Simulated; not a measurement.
# SnAu: levels of theory, part 3 of 3

Aim: for SnAu, compare levels of theory.

DFT LDA, scalar-relativistic, plane waves, PAW, and further levels as typed in the inputs. The steps go on from the part before.

### 4 Relaxing cell and atoms: r2SCAN

The input, input.yaml:

```yaml
crystal:
  lattice:
    - [4.322, 0.0, 0.0]
    - [-2.161, 3.7429617952, 0.0]
    - [0.0, 0.0, 5.523]
  atoms:
    - { symbol: Au, position: [0.0, 0.0, 0.0] }
    - { symbol: Au, position: [0.0, 0.0, 0.5] }
    - { symbol: Sn, position: [0.3333333333, 0.6666666667, 0.25] }
    - { symbol: Sn, position: [0.6666666667, 0.3333333333, 0.75] }
scf:
  occupations: { method: gaussian, width: 0.1 }
output:
  forces: true
  stress: true
kpoints:
  mp_grid: { grid: [12, 12, 8] }
hamiltonian:
  xc: r2scan
relax:
  f_tol: 0.005
  cell: { stress_tol: 0.05 }
```

The run is started by

```console
dft run input.yaml --threads 8 --pin off --max-ram 20480MiB --backend cpu --events-out ev --progress --plain --runs-dir out
```

The program printed:

```text
Warning: RAYON_NUM_THREADS=8 ignored (pool sized by the plan → 8); use --threads N
Engine: dft, aarch64-unknown-linux-gnu
Pseudopotentials: kind: paw
Pseudopotential: Au, paw, valence charge 19, recommended cutoff 500 eV (meta_gga), Au.paw
Pseudopotential: Sn, paw, valence charge 14, recommended cutoff 500 eV (meta_gga), Sn.paw
Functional definition: r2SCAN
  parameter k0 = 0.174
  parameter k1 = 0.065
  parameter a1 = 4.9479
  exchange = r2scan_x(k0 = k0, k1 = k1, a1 = a1)
  correlation = r2scan_c
Crystal: 4 atoms, lattice volume = 89.346 Å³
Basis set: ecut = 500 eV, 2247 PW (Γ), exchange–correlation on 128×128×180 points (64 copies of the dense FFT grid, shifted against one another)
Bands: 40, of which v1, the nominal top of the filled ones, is band 33 counted from 1 (32 counted from 0)
Symmetry: 24 space group operations
Space group: P63/mmc (ITA 194), of the structure as read, at distance tolerance 4.5e-5 Å
k-points: 95 of 1152
Non-local potential: Au, projectors of the file, l = 0: 3, l = 1: 2, l = 2: 2, l = 3: 1
Non-local potential: Sn, projectors of the file, l = 0: 2, l = 1: 2, l = 2: 2, l = 3: 2
PAW form: soft (Blöchl's): semilocal exchange-correlation on the pseudo side does not see the compensation charge
PAW frozen core: Au, regenerated for the run's functional (the file was generated under x = pbe(κ = 0.804, μ = 0.2195149727645171), c = pbe(β = 0.06672455060314922))
PAW frozen core: Sn, regenerated for the run's functional (the file was generated under x = pbe(κ = 0.804, μ = 0.2195149727645171), c = pbe(β = 0.06672455060314922))
PAW one-centre angular grid: Au, 590 points (default); XC on 160 Gauss nodes
PAW one-centre angular grid: Sn, 590 points (default); XC on 249 of its mesh's 2787 points in the sphere
Initial density: superposition of atomic densities (neutral atoms: chi_scale 0, normalization atom), corrected by the library's trained network
Initial wavefunctions: pseudopotential atomic-orbital guess
Functional: x = r2scan, c = r2scan; τ floored in thin density (d = 2e-4 eV/Å³)
SCF iter   1: F=—  HF=-38404.790759 eV  |F-HF|=—  |Δ(HF+E_count)|=         —  Δρ=9.17e-3  dr2=9.54e-2  dr2_τ=2.35e-2  ethr=1.77e-3  ⟨swp⟩=7.0  Hψ=15606  notcnv=0  defer=14
preconditioner: auto → LDOS  [metal: Δε(μ)=0.029 eV  Ē_g=16.518 eV  σ=0.100 eV  W_gap=0.17  n_scr=22 (ndim 8)  ℏωp=27.8 eV  f_vac=0.024  D(μ)=1.34/eV (n_scr^D=2)  β→1.0]
SCF iter   2: F=—  HF=-38404.812553 eV  |F-HF|=—  |Δ(HF+E_count)|=   2.18e-2  Δρ=8.73e-3  dr2=6.74e-2  dr2_τ=1.26e-2  ethr=1.45e-4  ⟨swp⟩=2.0  Hψ=7955  notcnv=0  defer=202
SCF iter   3: F=—  HF=-38404.794914 eV  |F-HF|=—  |Δ(HF+E_count)|=   1.76e-2  Δρ=7.26e-4  dr2=6.84e-4  dr2_τ=4.13e-5  ethr=1.02e-4  ⟨swp⟩=2.4  Hψ=6686  notcnv=0  defer=202
SCF iter   4: F=—  HF=-38404.794949 eV  |F-HF|=—  |Δ(HF+E_count)|=   3.50e-5  Δρ=8.45e-5  dr2=3.21e-6  dr2_τ=6.95e-7  ethr=1.04e-6  ⟨swp⟩=2.0  Hψ=5191  notcnv=0  defer=202
SCF iter   5: F=—  HF=-38404.794953 eV  |F-HF|=—  |Δ(HF+E_count)|=   4.45e-6  Δρ=1.69e-5  dr2=2.11e-7  dr2_τ=1.68e-8  ethr=4.86e-9  ⟨swp⟩=2.0  Hψ=6019  notcnv=0  defer=202
SCF iter   6: F=-38404.794953 eV  HF=-38404.794953 eV  |F-HF|=8.09e-9  |Δ(HF+E_count)|=   2.45e-7  Δρ=3.71e-6  dr2=7.05e-9  dr2_τ=7.01e-10  ethr=1.52e-10  ⟨swp⟩=5.0  Hψ=13774  notcnv=0
SCF 1 converged in 6 iterations: F = -38404.794953 eV  dr2 = 7.05e-9
relax step   1: F+E_penalty+E_count = -38404.79495336 eV  Δ(F+E_penalty+E_count) = +0.000e0 eV  max|allowed force component| = 3.701e-17 eV/Å  Δτ_max = 0.0000 Å  P = +2.863 GPa  Ω = 89.346 Å³  (6 SCF iters, dr2 threshold 1.00e-7 eV, accepted)
Crystal: 4 atoms, lattice volume = 95.733 Å³
Basis set: ecut = 500 eV, 2409 PW (Γ), exchange–correlation on 128×128×180 points (64 copies of the dense FFT grid, shifted against one another)
Initial density: handed on by an earlier stage of this run
Initial wavefunctions: those handed on with the density
iter 1 solved again at ethr=2.31e-4 eV; its pass at ethr=3.10e-3 eV (dr2=1.52e-1 eV) is discarded
SCF iter   1: F=—  HF=-38404.354502 eV  |F-HF|=—  |Δ(HF+E_count)|=         —  Δρ=1.02e-2  dr2=1.56e-1  dr2_τ=2.92e-1  ethr=2.31e-4  ⟨swp⟩=1.2  Hψ=18099  notcnv=0
preconditioner: auto → LDOS  [metal: Δε(μ)=0.034 eV  Ē_g=16.038 eV  σ=0.100 eV  W_gap=0.19  n_scr=22 (ndim 8)  ℏωp=26.8 eV  f_vac=0.032  D(μ)=1.17/eV (n_scr^D=2)  β→1.0]
SCF iter   2: F=—  HF=-38404.838463 eV  |F-HF|=—  |Δ(HF+E_count)|=   4.84e-1  Δρ=1.42e-2  dr2=2.21e-1  dr2_τ=2.97e-2  ethr=2.31e-4  ⟨swp⟩=2.4  Hψ=7464  notcnv=0
SCF iter   3: F=—  HF=-38404.786764 eV  |F-HF|=—  |Δ(HF+E_count)|=   5.17e-2  Δρ=4.13e-3  dr2=1.59e-2  dr2_τ=5.81e-4  ethr=2.31e-4  ⟨swp⟩=2.0  Hψ=6153  notcnv=0  defer=136
SCF iter   4: F=—  HF=-38404.783449 eV  |F-HF|=—  |Δ(HF+E_count)|=   3.31e-3  Δρ=4.43e-4  dr2=1.65e-4  dr2_τ=1.50e-5  ethr=2.41e-5  ⟨swp⟩=2.1  Hψ=6479  notcnv=0  defer=136
SCF iter   5: F=—  HF=-38404.783409 eV  |F-HF|=—  |Δ(HF+E_count)|=   3.97e-5  Δρ=6.35e-5  dr2=2.11e-6  dr2_τ=3.41e-7  ethr=2.50e-7  ⟨swp⟩=2.0  Hψ=6492  notcnv=0  defer=136
SCF iter   6: F=-38404.783410 eV  HF=-38404.783410 eV  |F-HF|=5.54e-8  |Δ(HF+E_count)|=   7.79e-7  Δρ=9.07e-6  dr2=8.66e-8  dr2_τ=9.54e-9  ethr=6.06e-10  ⟨swp⟩=5.0  Hψ=13357  notcnv=0
SCF 2 converged in 6 iterations: F = -38404.783410 eV  dr2 = 8.66e-8
relax step   2: F+E_penalty+E_count = -38404.78341010 eV  Δ(F+E_penalty+E_count) = +1.154e-2 eV  max|allowed force component| = 1.052e-16 eV/Å  Δτ_max = 0.0000 Å  P = -2.979 GPa  Ω = 95.733 Å³  energy of the carried Pulay correction = -1.313e-3 eV  (6 SCF iters, dr2 threshold 4.00e-7 eV, rejected (line search))
Crystal: 4 atoms, lattice volume = 92.162 Å³
Basis set: ecut = 500 eV, 2331 PW (Γ), exchange–correlation on 128×128×180 points (64 copies of the dense FFT grid, shifted against one another)
iter 1 solved again at ethr=5.69e-5 eV; its pass at ethr=3.10e-3 eV (dr2=3.75e-2 eV) is discarded
SCF iter   1: F=—  HF=-38404.707132 eV  |F-HF|=—  |Δ(HF+E_count)|=         —  Δρ=4.97e-3  dr2=3.82e-2  dr2_τ=8.41e-2  ethr=5.69e-5  ⟨swp⟩=1.2  Hψ=18028  notcnv=0
preconditioner: auto → LDOS  [metal: Δε(μ)=0.018 eV  Ē_g=16.274 eV  σ=0.100 eV  W_gap=0.10  n_scr=22 (ndim 8)  ℏωp=27.4 eV  f_vac=0.024  D(μ)=1.39/eV (n_scr^D=2)  β→1.0]
SCF iter   2: F=—  HF=-38404.825982 eV  |F-HF|=—  |Δ(HF+E_count)|=   1.19e-1  Δρ=5.21e-3  dr2=2.70e-2  dr2_τ=4.62e-3  ethr=5.69e-5  ⟨swp⟩=2.0  Hψ=7409  notcnv=0
SCF iter   3: F=—  HF=-38404.819340 eV  |F-HF|=—  |Δ(HF+E_count)|=   6.64e-3  Δρ=3.50e-4  dr2=6.17e-5  dr2_τ=3.32e-5  ethr=4.10e-5  ⟨swp⟩=2.0  Hψ=5607  notcnv=0
SCF iter   4: F=—  HF=-38404.819427 eV  |F-HF|=—  |Δ(HF+E_count)|=   8.71e-5  Δρ=1.13e-4  dr2=1.18e-5  dr2_τ=7.06e-7  ethr=9.35e-8  ⟨swp⟩=2.0  Hψ=6887  notcnv=0
SCF iter   5: F=—  HF=-38404.819427 eV  |F-HF|=—  |Δ(HF+E_count)|=   4.64e-7  Δρ=3.21e-5  dr2=7.70e-7  dr2_τ=2.31e-8  ethr=1.79e-8  ⟨swp⟩=2.0  Hψ=5970  notcnv=0
SCF iter   6: F=—  HF=-38404.819426 eV  |F-HF|=—  |Δ(HF+E_count)|=   5.72e-7  Δρ=4.31e-6  dr2=8.67e-9  dr2_τ=1.91e-9  ethr=1.17e-9  ⟨swp⟩=2.0  Hψ=5969  notcnv=0
SCF iter   7: F=—  HF=-38404.819426 eV  |F-HF|=—  |Δ(HF+E_count)|=   1.62e-8  Δρ=8.18e-7  dr2=5.10e-10  dr2_τ=7.33e-11  ethr=1.31e-11  ⟨swp⟩=2.0  Hψ=6742  notcnv=0
SCF iter   8: F=-38404.819426 eV  HF=-38404.819426 eV  |F-HF|=2.91e-11  |Δ(HF+E_count)|=  3.49e-10  Δρ=1.24e-7  dr2=7.41e-12  dr2_τ=9.34e-13  ethr=1.00e-12  ⟨swp⟩=5.4  Hψ=14359  notcnv=0
SCF 3 converged in 8 iterations: F = -38404.819426 eV  dr2 = 7.41e-12
relax step   3: F+E_penalty+E_count = -38404.81942609 eV  Δ(F+E_penalty+E_count) = -2.447e-2 eV  max|allowed force component| = 1.156e-17 eV/Å  Δτ_max = 0.0000 Å  P = -0.054 GPa  Ω = 92.162 Å³  energy of the carried Pulay correction = -5.903e-4 eV  (8 SCF iters, accepted)
Crystal: 4 atoms, lattice volume = 92.106 Å³
Basis set: ecut = 500 eV, 2319 PW (Γ), exchange–correlation on 128×128×180 points (64 copies of the dense FFT grid, shifted against one another)
iter 1 solved again at ethr=1.54e-8 eV; its pass at ethr=3.10e-3 eV (dr2=1.01e-5 eV) is discarded
SCF iter   1: F=—  HF=-38404.819404 eV  |F-HF|=—  |Δ(HF+E_count)|=         —  Δρ=8.93e-5  dr2=1.21e-5  dr2_τ=4.64e-5  ethr=1.54e-8  ⟨swp⟩=3.0  Hψ=17681  notcnv=0
preconditioner: auto → LDOS  [metal: Δε(μ)=0.005 eV  Ē_g=16.270 eV  σ=0.100 eV  W_gap=0.03  n_scr=22 (ndim 8)  ℏωp=27.4 eV  f_vac=0.026  D(μ)=1.31/eV (n_scr^D=2)  β→1.0]
SCF iter   2: F=—  HF=-38404.819464 eV  |F-HF|=—  |Δ(HF+E_count)|=   5.97e-5  Δρ=1.02e-4  dr2=1.07e-5  dr2_τ=1.63e-6  ethr=1.54e-8  ⟨swp⟩=2.0  Hψ=6776  notcnv=0
SCF iter   3: F=—  HF=-38404.819461 eV  |F-HF|=—  |Δ(HF+E_count)|=   2.53e-6  Δρ=1.28e-5  dr2=9.89e-8  dr2_τ=1.16e-8  ethr=1.54e-8  ⟨swp⟩=2.0  Hψ=5003  notcnv=0
SCF iter   4: F=-38404.819461 eV  HF=-38404.819461 eV  |F-HF|=3.16e-9  |Δ(HF+E_count)|=   4.89e-8  Δρ=2.50e-6  dr2=8.18e-9  dr2_τ=5.10e-10  ethr=2.33e-11  ⟨swp⟩=5.0  Hψ=13555  notcnv=0
SCF 4 converged in 4 iterations: F = -38404.819461 eV  dr2 = 8.18e-9
relax step   4: F+E_penalty+E_count = -38404.81946143 eV  Δ(F+E_penalty+E_count) = -3.535e-5 eV  max|allowed force component| = 4.048e-17 eV/Å  Δτ_max = 0.0000 Å  P = -0.005 GPa  Ω = 92.106 Å³  energy of the carried Pulay correction = -5.786e-4 eV  (4 SCF iters, dr2 threshold 1.54e-8 eV, accepted)
Initial wavefunctions: pseudopotential atomic-orbital guess (no wavefunctions were taken with the density)
iter 1 solved again at ethr=6.03e-8 eV; its pass at ethr=3.10e-3 eV (dr2=3.98e-5 eV) is discarded
SCF iter   1: F=—  HF=-38404.811263 eV  |F-HF|=—  |Δ(HF+E_count)|=         —  Δρ=9.77e-4  dr2=1.60e-5  dr2_τ=2.84e-6  ethr=6.03e-8  ⟨swp⟩=4.4  Hψ=26185  notcnv=0
preconditioner: auto → LDOS  [metal: Δε(μ)=0.005 eV  Ē_g=16.271 eV  σ=0.100 eV  W_gap=0.03  n_scr=22 (ndim 8)  ℏωp=27.4 eV  f_vac=0.026  D(μ)=1.31/eV (n_scr^D=2)  β→1.0]
SCF iter   2: F=—  HF=-38404.820101 eV  |F-HF|=—  |Δ(HF+E_count)|=   8.84e-3  Δρ=2.24e-5  dr2=3.70e-7  dr2_τ=2.88e-8  ethr=2.42e-8  ⟨swp⟩=2.7  Hψ=6994  notcnv=0
SCF iter   3: F=—  HF=-38404.820105 eV  |F-HF|=—  |Δ(HF+E_count)|=   3.90e-6  Δρ=6.01e-6  dr2=3.61e-8  dr2_τ=7.62e-9  ethr=5.61e-10  ⟨swp⟩=2.0  Hψ=5256  notcnv=0
SCF iter   4: F=—  HF=-38404.820105 eV  |F-HF|=—  |Δ(HF+E_count)|=   9.09e-9  Δρ=3.22e-6  dr2=8.80e-9  dr2_τ=1.66e-9  ethr=5.48e-11  ⟨swp⟩=2.0  Hψ=6734  notcnv=0
SCF iter   5: F=—  HF=-38404.820105 eV  |F-HF|=—  |Δ(HF+E_count)|=   1.18e-9  Δρ=5.71e-7  dr2=3.75e-10  dr2_τ=6.18e-11  ethr=1.33e-11  ⟨swp⟩=2.2  Hψ=5471  notcnv=0
SCF iter   6: F=-38404.820105 eV  HF=-38404.820105 eV  |F-HF|=1.46e-11  |Δ(HF+E_count)|=  2.91e-11  Δρ=1.69e-7  dr2=3.74e-11  dr2_τ=1.60e-12  ethr=1.00e-12  ⟨swp⟩=5.0  Hψ=14083  notcnv=0
SCF 5 converged in 6 iterations: F = -38404.820105 eV  dr2 = 3.74e-11
relax step   5: F+E_penalty+E_count = -38404.82010538 eV  Δ(F+E_penalty+E_count) = -6.439e-4 eV  max|allowed force component| = 5.089e-17 eV/Å  Δτ_max = 0.0000 Å  P = +0.002 GPa  Ω = 92.106 Å³  stress off target by 2.11e-2 GPa  SCF on the basis re-selected at this cell (its energy is not comparable with the rows above)  (6 SCF iters)
basis re-selected at this cell: Δ(F+E_penalty+E_count) = -6.439e-4 eV, ΔP = +0.007 GPa vs the last step (what re-selecting the basis moved, of the pressure what is left beyond the Pulay correction that the steps carried, after the strain that the cell walked since its last selection, with what the two solves' SCF thresholds leave and, on support functions, any second-order correction that the steps lacked; it is no measure of the basis error at this ecutwfc). This SCF's stress stands 2.11e-2 GPa from its target on what of the cell is left free (relax.cell.stress_tol is 5.00e-2 GPa) and its largest allowed force component is 5.09e-17 eV/Å (relax.f_tol is 5.00e-3 eV/Å): within both
SCF converged after 6 iterations
Free energy (F): -38404.820105 eV
Harris-Foulkes:  -38404.820105 eV  (|F-HF|=1.46e-11)
Internal energy: -38404.813558 eV  (E = F + TS)
E sigma→0 (E₀):  -38404.816831 eV
Entropy (-TS):   -0.006548 eV (-1.637 meV/atom)
Fermi energy:    13.931101 eV
--- Per-component energies (eV) ---
  E_band       = -828.089431
  E_kinetic    = 1582.359372
  E_local      = -6395.354710  (includes V_loc(G=0)·N_el)
  E_nonlocal   = 82.141209
  E_hartree    = 3074.688808
  E_xc         = -1186.288044
  E_vxc        = -825.116896  (∫ρ·V_xc dr)
  E_paw        = -27780.167917  (= ΣΔE_a)
  E_vpaw       = -1477.645478  (= ΣTr[D̂ρ^β])
  E_aug_tail   = 0.001478  (compensation charges beyond the density's cutoff)
  E_vtau       = 56.147544  (kinetic-family band-sum trace: ∫τ·v_τ [+ j·A + Jᵃ·Aᵃ] dr)
  E_ewald      = -7783.311747
  E_core_change = 1.117992  (= ΣΔE_core)
  E_smearing   = -0.006548  (= −TS)
  E_closure    = 0.000000  (closes the sum)
  Σ components = -38404.820105   (vs F -38404.820105, Δ=0.00e0)
--- Forces (eV/Å), atoms counted from 1 ---
  atom   1  Au     0.00000000     0.00000000    -0.00000000
  atom   2  Au     0.00000000     0.00000000     0.00000000
  atom   3  Sn    -0.00000000     0.00000000     0.00000000
  atom   4  Sn    -0.00000000    -0.00000000     0.00000000
  max |Σ_I F_I| component: 9.25e-18 eV/Å
--- Stress (GPa, compression-positive) ---
       -0.007503      -0.000000       0.000000
        0.000000      -0.007503       0.000000
        0.000000       0.000000       0.021080
  P = ⅓ Tr σ = 0.0020 GPa (0.020 kbar)
--- Relaxed structure (4 steps of the walk, 3 accepted, 1 SCFs on fresh bases) ---
  F+E_penalty+E_count = -38404.82010538 eV   max|allowed force component| = 5.089e-17 eV/Å   (the final SCF, on the basis selected at the relaxed cell)
  cell:  # Å, volume = 92.1056 Å³
    - [4.35541989480873, 0.0, 0.0]
    - [-2.177709947404365, 3.7719042730525074, 0.0]
    - [0.0, 0.0, 5.606543224530129]
  atoms:
    - { symbol: Au, position: [-4.419336417487958e-34, -1.711220677435631e-34, -7.264809072617674e-37] }
    - { symbol: Au, position: [-4.408904439657077e-34, -1.7135656184119048e-34, 0.5] }
    - { symbol: Sn, position: [0.33333333333333337, 0.6666666666666667, 0.25] }
    - { symbol: Sn, position: [0.6666666666666667, 0.33333333333333337, 0.7500000000000001] }
```

It took 24 s on 8 threads of Arm Neoverse V1, shared host; peak memory 0.92 GiB.

Step by step:

```csv
step,energy from step 1 (eV/cell),largest force component (eV/Å),pressure (GPa),volume (Å³)
1,0.0000,0.0000,2.86,89.35
2,0.0115,0.0000,-2.98,95.73
3,-0.0245,0.0000,-0.05,92.16
4,-0.0245,0.0000,-0.01,92.11
5,-0.0252,0.0000,0.00,92.11
```

Step 1 is the start. Step 5 repeats the geometry before it on a plane-wave basis chosen anew for that cell, so its energy need not be comparable with the rows above. Step 2 was tried and not accepted.

|  | before | after | change |
| --- | --- | --- | --- |
| a (Å) | 4.322 | 4.355 | +0.8 % |
| b (Å) | 4.322 | 4.355 | +0.8 % |
| c (Å) | 5.523 | 5.607 | +1.5 % |
| volume (Å³/atom) | 22.34 | 23.03 | +3.1 % |
| shortest distance (Å) | 2.761 | 2.803 | +1.5 % |
| space group (0.01 Å) | P6_3/mmc | P6_3/mmc | same |

Forces and stress were held to the start's 24 operations: a distortion of lower symmetry was not tested.

### 5 The runs side by side

The summary covers parts 1 to 3.

```
step   level  volume (Å³/atom)  pressure (GPa)  energy (eV)  gap on the mesh (eV)  time
   2     LDA             21.98             0.0   -37489.791                  0.00  12 s
   3  PBEsol             22.58             0.0   -37914.544                   n/a   9 s
   4  r2SCAN             23.03             0.0   -38404.817                   n/a  24 s
```

Totals of different systems or levels have different zeros; only balanced differences at one level mean anything.

```
            quantity                                                                       value
relaxed cell, step 2  a = 4.293 Å, b = 4.293 Å, c = 5.508 Å, α = 90.00°, β = 90.00°, γ = 120.00°
```

In words: A measured lattice constant a of SnAu is 4.322 Å (quoted in “Electronic structure of Au-Sn compounds grown on Au(111)”, 2019, arxiv:1911.10002); the calculated 4.293 Å misses it by -0.7 %. A measured lattice constant c of SnAu is 5.523 Å (quoted in “Electronic structure of Au-Sn compounds grown on Au(111)”, 2019, arxiv:1911.10002); the calculated 5.508 Å misses it by -0.3 %. That is the cell relaxed with LDA, without thermal expansion or zero-point motion. Spin-orbit coupling is left out for Au.
